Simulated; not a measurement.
**CaCu4Bi: a trial structure relaxed**

The task: take a trial cell of CaCu4Bi to zero force and stress.

Program: an electronic-structure code. Level of theory: DFT PBE, scalar-relativistic, plane waves, PAW. These are calculated values, not measurements.

## (1) The structure to begin with

Symmetry: F-43m, No. 216, cubic system. The conventional cell has a = 7.370 Å, b = 7.370 Å, c = 7.370 Å, α = 90.00°, β = 90.00°, γ = 90.00°. Ca (site symmetry -43m) has 12 Cu at 3.05 Å and 4 Bi at 3.19 Å in its first shell of neighbours. Cu (site symmetry 3m) has 6 Cu at 2.60 to 2.61 Å and 3 Ca at 3.05 Å and 3 Bi at 3.06 Å in its first shell of neighbours. Around Bi (site symmetry -43m) lie 12 Cu at 3.06 Å and 4 Ca at 3.19 Å.

Coordinates:

```xyz
6
Lattice="0.0000 3.6848 3.6848 3.6848 0.0000 3.6848 3.6848 3.6848 0.0000" Properties=species:S:1:pos:R:3 pbc="T T T"
Ca    5.5272    5.5272    5.5272
Cu    4.6032    4.6032    2.7664
Cu    2.7664    4.6032    4.6032
Cu    2.7664    2.7664    2.7664
Cu    4.6032    2.7664    4.6032
Bi    0.0000    0.0000    0.0000
```

Recipe of the guess: species swapped into a database cell of CaBiAu4 (F-43m, No. 216), with Cu on the Au sites. The dimensions are guesses.

## (2) A first look at the guess

File input.yaml:

```yaml
crystal:
  lattice:
    - [0.0, 3.68480016, 3.68480016]
    - [3.68480016, 0.0, 3.68480016]
    - [3.68480016, 3.68480016, 0.0]
  atoms:
    - { symbol: Ca, position: [0.75, 0.75, 0.75] }
    - { symbol: Cu, position: [0.37538324, 0.37538324, 0.87385029] }
    - { symbol: Cu, position: [0.87385029, 0.37538324, 0.37538324] }
    - { symbol: Cu, position: [0.37538324, 0.37538324, 0.37538324] }
    - { symbol: Cu, position: [0.37538324, 0.87385029, 0.37538324] }
    - { symbol: Bi, position: [0.0, 0.0, 0.0] }
basis:
  ecutwfc: 420
kpoints:
  mp_grid: { grid: [4, 4, 4] }
hamiltonian:
  xc: pbe
scf:
  occupations: { method: gaussian, width: 0.1 }
  lower_state_search: "off"
output:
  forces: true
  stress: true
  eigenvalues: true
```

Command:

```bash
> dft run input.yaml --threads 1 --pin off --max-ram 2560MiB --backend cpu --events-out ev --progress --plain --runs-dir out
```

The log of the run, shortened:

```text
[...]
SCF converged after 8 iterations
Free energy (F): -40714.762781 eV
[...]
E sigma→0 (E₀):  -40714.759406 eV
Entropy (-TS):   -0.006749 eV (-1.125 meV/atom)
Fermi energy:    14.397993 eV
[...]
--- Forces (eV/Å), atoms counted from 1 ---
  atom   1  Ca    -0.00000000     0.00000000     0.00000000
  atom   2  Cu    -0.02142492    -0.02142492     0.02142492
  atom   3  Cu     0.02142492    -0.02142492    -0.02142492
  atom   4  Cu     0.02142492     0.02142492     0.02142492
  atom   5  Cu    -0.02142492     0.02142492    -0.02142492
  atom   6  Bi    -0.00000000     0.00000000    -0.00000000
[...]
--- Stress (GPa, compression-positive) ---
        2.830714       0.000000      -0.000000
       -0.000000       2.830714       0.000000
       -0.000000       0.000000       2.830714
  P = ⅓ Tr σ = 2.8307 GPa (28.307 kbar)
--- Band table (eV; the first three rows and the last of 8) ---
[...]
```

Wall time 2.2 s (1 thread of Intel Xeon 6975P-C (Granite Rapids), shared host); peak memory 0.42 GiB.

From the probe: pressure 2.8 GPa, largest force 0.04 eV/Å, gap on this mesh none (metal). The coarse relaxation is skipped.

(Part 1 of 3 ends here.)
